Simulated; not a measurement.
**ThTe: one cell under several functionals**

How much do pressure and electronic structure of ThTe hang on the functional? The cell is held and solved under LDA, PBEsol, r²SCAN. Some runs scale the volume too.

Program: an electronic-structure code. Level of theory: DFT, scalar-relativistic, functionals as named in each step. These are calculated values, not measurements.

1 further run of the same task is left out (it didn't finish).

## (1) The starting structure

The structure is cubic, space group Pm-3m (No. 221). Conventional cell: a = 3.827 Å, b = 3.827 Å, c = 3.827 Å, α = 90.00°, β = 90.00°, γ = 90.00°. Th (site symmetry m-3m) has 8 Te at 3.31 Å as nearest neighbours. Te (site symmetry m-3m) is surrounded by 8 Th at 3.31 Å.

Structure file:

```cif
data_structure
_symmetry_space_group_name_H-M 'Pm-3m'
_symmetry_Int_Tables_number 221
_cell_length_a 3.8270
_cell_length_b 3.8270
_cell_length_c 3.8270
_cell_angle_alpha 90.000
_cell_angle_beta 90.000
_cell_angle_gamma 90.000
_cell_volume 56.05
loop_
_atom_site_label
_atom_site_type_symbol
_atom_site_symmetry_multiplicity
_atom_site_Wyckoff_symbol
_atom_site_fract_x
_atom_site_fract_y
_atom_site_fract_z
_atom_site_occupancy
Th1 Th 1 a 0.00000 0.00000 0.00000 1
Te1 Te 1 b 0.50000 0.50000 0.50000 1
```

The file gives the conventional cell by its symmetry; the runs use the cell typed in the input.

Atoms are numbered in the order of the input: Th1, Te2.

## (2) LDA, LAPW

input.yaml reads:

```yaml
crystal:
  lattice:
    - [3.827, 0.0, 0.0]
    - [0.0, 3.827, 0.0]
    - [0.0, 0.0, 3.827]
  atoms:
    - { symbol: Th, position: [0.0, 0.0, 0.0] }
    - { symbol: Te, position: [0.5, 0.5, 0.5] }
kpoints:
  mp_grid: { grid: [9, 9, 9] }
  band_path:
    path:
      - [0.0, 0.0, 0.0]
      - [0.0, 0.5, 0.0]
      - [0.5, 0.5, 0.0]
      - [0.0, 0.0, 0.0]
      - [0.5, 0.5, 0.5]
      - [0.0, 0.5, 0.0]
      - [0.5, 0.5, 0.5]
      - [0.5, 0.5, 0.0]
    npoints: 5
scf:
  occupations: { method: fermi_dirac, width: 0.05 }
hamiltonian:
  xc: lda
  pseudopotentials: { kind: all_electron, lapw: { basis_error: 0.0005 } }
output:
  forces: true
  stress: true
  eigenvalues: true
```

Started as:

```bash
dft run input.yaml --threads 1 --pin off --max-ram 2048MiB --backend cpu --events-out ev --progress --plain --runs-dir out
```

Log, shortened:

```text
LAPW: plane waves up to 6.630 Å⁻¹, error target 5.0e-4 eV per atom; small_component_spin mean_spin; Te in spheres of 1.665 Å, 24 of its electrons in bands, Dirac shells []; Th in spheres of 1.650 Å, 30 of its electrons in bands, Dirac shells []
[...]
Pseudopotentials: kind: all_electron
Pseudopotential: Th, LAPW, valence charge 30, Koelling and Harmon's equation, gaussian nucleus
Pseudopotential: Te, LAPW, valence charge 24, Koelling and Harmon's equation, gaussian nucleus
Functional definition: SPW92
[...]
Crystal: 2 atoms, lattice volume = 56.050 Å³
Basis set: ecut = 167.4659727560712 eV, 257 PW (Γ), exchange–correlation at level 2
Bands: 33, of which v1, the nominal top of the filled ones, is band 27 counted from 1 (26 counted from 0)
Symmetry: 48 space group operations
Space group: Pm-3m (ITA 221), of the structure as read, at distance tolerance 3.8e-5 Å
k-points: 35 of 729
[...]
SCF iter   1: F=—  HF=-903675.906459 eV  |F-HF|=—  |Δ(HF+E_count)|=         —  Δρ=9.72e-3  dr2=7.38e-2  ethr=1.37e-4  ⟨swp⟩=3.0  Hψ=7796  notcnv=0
[...]
the basis was enlarged: its passes take 318.9 KiB over the memory plan, 1 of 1 planned eigensolver slots
[...]
SCF iter  10: F=-903675.832863 eV  HF=-903675.832863 eV  |F-HF|=1.16e-9  |Δ(HF+E_count)|=   1.15e-8  Δρ=3.55e-6  dr2=6.29e-9  ethr=1.98e-10  ⟨swp⟩=2.1  Hψ=3687  notcnv=0
[...]
NSCF: frozen V_eff on 36 k-points
SCF converged after 10 iterations
Free energy (F): -903675.832863 eV
[...]
E sigma→0 (E₀):  -903675.827070 eV
Entropy (-TS):   -0.011585 eV (-5.793 meV/atom)
Fermi energy:    19.733060 eV
[...]
--- Forces (eV/Å), atoms counted from 1 ---
  atom   1  Th    -0.00000000     0.00000000     0.00000000
  atom   2  Te    -0.00000000     0.00000000     0.00000000
[...]
--- Stress (GPa, compression-positive) ---
       -3.324609       0.000000       0.000000
        0.000000      -3.324609       0.000000
        0.000000       0.000000      -3.324609
  P = ⅓ Tr σ = -3.3246 GPa (-33.246 kbar)
--- Band table (eV; the first three rows and the last of 35) ---
[...]
```

Run time: 32 s. Hardware: 1 thread of AMD EPYC, shared host; peak memory 0.37 GiB.

Read from it: pressure -3.32 GPa; no gap.

## (3) LDA, PAW

Changes to input.yaml since step 2:

```diff
@@ -25,3 +25,3 @@
   xc: lda
-  pseudopotentials: { kind: all_electron, lapw: { basis_error: 0.0005 } }
+  pseudopotentials: { kind: paw }
 output:
@@ -30 +30,6 @@
   eigenvalues: true
+  efg: { contact_densities: true }
+  write_density: true
+  write_potential: true
+  elf: true
+  volumetric_format: npy
```

Started as:

```bash
dft run input.yaml --threads 1 --pin off --max-ram 2048MiB --backend cpu --events-out ev --progress --plain --runs-dir out
```

Log, shortened:

```text
Te, Th: output.efg is read without spin–orbit coupling, which moves field gradients at and beside such atoms by some per cent and up to a factor of two; PAW files take it under magnetization.noncollinear and magnetization.spin_orbit
[...]
Pseudopotentials: kind: paw
Pseudopotential: Th, paw, valence charge 12, recommended cutoff 420 eV (normal)
Pseudopotential: Te, paw, valence charge 16, recommended cutoff 420 eV (normal)
Functional definition: SPW92
[...]
Crystal: 2 atoms, lattice volume = 56.050 Å³
Basis set: ecut = 420 eV, 1045 PW (Γ)
Bands: 18, of which v1, the nominal top of the filled ones, is band 14 counted from 1 (13 counted from 0)
Symmetry: 48 space group operations
Space group: Pm-3m (ITA 221), of the structure as read, at distance tolerance 3.8e-5 Å
k-points: 35 of 729
[...]
  atom   1  Th     0.00000000     0.00000000     0.00000000
  atom   2  Te     0.00000000     0.00000000     0.00000000
[...]
--- Stress (GPa, compression-positive) ---
       -3.386346       0.000000       0.000000
       -0.000000      -3.386346      -0.000000
        0.000000      -0.000000      -3.386346
  P = ⅓ Tr σ = -3.3863 GPa (-33.863 kbar)
--- PAW observables at the nuclei: V_zz in 10²¹ V/m², potentials from the cell's mean, atoms counted from 1 ---
  atom   1  Th V_zz =    -0.000000   η = 0.0000   by run symmetry: forbidden
            electrostatic potential = -20420.863446 V   contact ρ = 30952437.583274 e/Å³
  atom   2  Te V_zz =    +0.000000   η = 0.0000   by run symmetry: forbidden
            electrostatic potential = -8655.977450 V   contact ρ = 1462928.808653 e/Å³
--- Band table (eV; the first three rows and the last of 35) ---
  k-point 0: bands = ["-24.8175", "-21.9854", "-21.9854", "-21.9854", "-21.9807", "-21.9807", "-2.3710", "-2.3710", "-2.3710", "2.2051", "13.3472", "13.3472", "13.4119", "13.4119", "13.4119", "16.7139", "16.7139", "16.7139"]
[...]
```

It took 13 s on 1 thread of AMD EPYC, shared host; peak memory 0.51 GiB.

Result: pressure -3.39 GPa; no gap.

## (4) PBEsol, LAPW

Changes to input.yaml since step 3:

```diff
@@ -24,4 +24,4 @@
 hamiltonian:
-  xc: lda
-  pseudopotentials: { kind: paw }
+  xc: pbesol
+  pseudopotentials: { kind: all_electron, lapw: { basis_error: 0.0005 } }
 output:
@@ -30,6 +30 @@
   eigenvalues: true
-  efg: { contact_densities: true }
-  write_density: true
-  write_potential: true
-  elf: true
-  volumetric_format: npy
```

Started as:

```bash
dft run input.yaml --threads 1 --pin off --max-ram 2048MiB --backend cpu --events-out ev --progress --plain --runs-dir out
```

Log, shortened:

```text
LAPW: plane waves up to 6.634 Å⁻¹, error target 5.0e-4 eV per atom; small_component_spin mean_spin; Te in spheres of 1.663 Å, 24 of its electrons in bands, Dirac shells []; Th in spheres of 1.651 Å, 30 of its electrons in bands, Dirac shells []
[...]
Pseudopotentials: kind: all_electron
Pseudopotential: Th, LAPW, valence charge 30, Koelling and Harmon's equation, gaussian nucleus
Pseudopotential: Te, LAPW, valence charge 24, Koelling and Harmon's equation, gaussian nucleus
Functional definition: PBEsol
[...]
Crystal: 2 atoms, lattice volume = 56.050 Å³
Basis set: ecut = 167.67343093237824 eV, 257 PW (Γ), exchange–correlation at level 2
Bands: 33, of which v1, the nominal top of the filled ones, is band 27 counted from 1 (26 counted from 0)
Symmetry: 48 space group operations
Space group: Pm-3m (ITA 221), of the structure as read, at distance tolerance 3.8e-5 Å
k-points: 35 of 729
[...]
the basis was enlarged: its passes take 432.4 KiB over the memory plan, 1 of 1 planned eigensolver slots
[...]
SCF iter  10: F=-903933.536822 eV  HF=-903933.536822 eV  |F-HF|=2.08e-8  |Δ(HF+E_count)|=   1.27e-8  Δρ=4.18e-6  dr2=1.92e-8  ethr=1.65e-10  ⟨swp⟩=2.0  Hψ=3687  notcnv=0
[...]
NSCF: frozen V_eff on 36 k-points
SCF converged after 10 iterations
Free energy (F): -903933.536822 eV
[...]
E sigma→0 (E₀):  -903933.531040 eV
Entropy (-TS):   -0.011564 eV (-5.782 meV/atom)
Fermi energy:    19.854306 eV
[...]
--- Forces (eV/Å), atoms counted from 1 ---
  atom   1  Th    -0.00000000     0.00000000     0.00000000
  atom   2  Te    -0.00000000     0.00000000     0.00000000
[...]
--- Stress (GPa, compression-positive) ---
       -1.818354       0.000000      -0.000000
        0.000000      -1.818354       0.000000
       -0.000000       0.000000      -1.818354
  P = ⅓ Tr σ = -1.8184 GPa (-18.184 kbar)
--- Band table (eV; the first three rows and the last of 35) ---
[...]
```

It took 33 s on 1 thread of AMD EPYC, shared host; peak memory 0.38 GiB.

In short: pressure -1.82 GPa; no gap.

## (5) PBEsol, PAW

Changes to input.yaml since step 4:

```diff
@@ -25,3 +25,3 @@
   xc: pbesol
-  pseudopotentials: { kind: all_electron, lapw: { basis_error: 0.0005 } }
+  pseudopotentials: { kind: paw }
 output:
@@ -30 +30,2 @@
   eigenvalues: true
+  efg: { contact_densities: true }
```

Started as:

```bash
dft run input.yaml --threads 1 --pin off --max-ram 2048MiB --backend cpu --events-out ev --progress --plain --runs-dir out
```

Log, shortened:

```text
Te, Th: output.efg is read without spin–orbit coupling, which moves field gradients at and beside such atoms by some per cent and up to a factor of two; PAW files take it under magnetization.noncollinear and magnetization.spin_orbit
[...]
Pseudopotentials: kind: paw
Pseudopotential: Th, paw, valence charge 12, recommended cutoff 420 eV (normal)
Pseudopotential: Te, paw, valence charge 16, recommended cutoff 420 eV (normal)
Functional definition: PBEsol
[...]
Crystal: 2 atoms, lattice volume = 56.050 Å³
Basis set: ecut = 420 eV, 1045 PW (Γ), exchange–correlation on 54×54×54 points (8 copies of the dense FFT grid, shifted against one another)
Bands: 18, of which v1, the nominal top of the filled ones, is band 14 counted from 1 (13 counted from 0)
Symmetry: 48 space group operations
Space group: Pm-3m (ITA 221), of the structure as read, at distance tolerance 3.8e-5 Å
k-points: 35 of 729
[...]
  atom   1  Th     0.00000000     0.00000000     0.00000000
  atom   2  Te     0.00000000     0.00000000    -0.00000000
[...]
--- Stress (GPa, compression-positive) ---
       -1.876746      -0.000000       0.000000
        0.000000      -1.876746      -0.000000
        0.000000      -0.000000      -1.876746
  P = ⅓ Tr σ = -1.8767 GPa (-18.767 kbar)
--- PAW observables at the nuclei: V_zz in 10²¹ V/m², potentials from the cell's mean, atoms counted from 1 ---
  atom   1  Th V_zz =    +0.000000   η = 0.0000   by run symmetry: forbidden
            electrostatic potential = -20420.603606 V   contact ρ = 31035324.241001 e/Å³
  atom   2  Te V_zz =    -0.000000   η = 0.0000   by run symmetry: forbidden
            electrostatic potential = -8655.931931 V   contact ρ = 1466624.287385 e/Å³
--- Band table (eV; the first three rows and the last of 35) ---
  k-point 0: bands = ["-24.5716", "-21.9061", "-21.9061", "-21.9061", "-21.9018", "-21.9018", "-2.1991", "-2.1991", "-2.1991", "2.3836", "13.4428", "13.4428", "13.5571", "13.5571", "13.5571", "16.8867", "16.8867", "16.8867"]
[...]
```

Wall time 12 s (1 thread of AMD EPYC, shared host); peak memory 0.52 GiB.

This run gives: pressure -1.88 GPa; no gap.

(Part 1 of 2 ends here.)
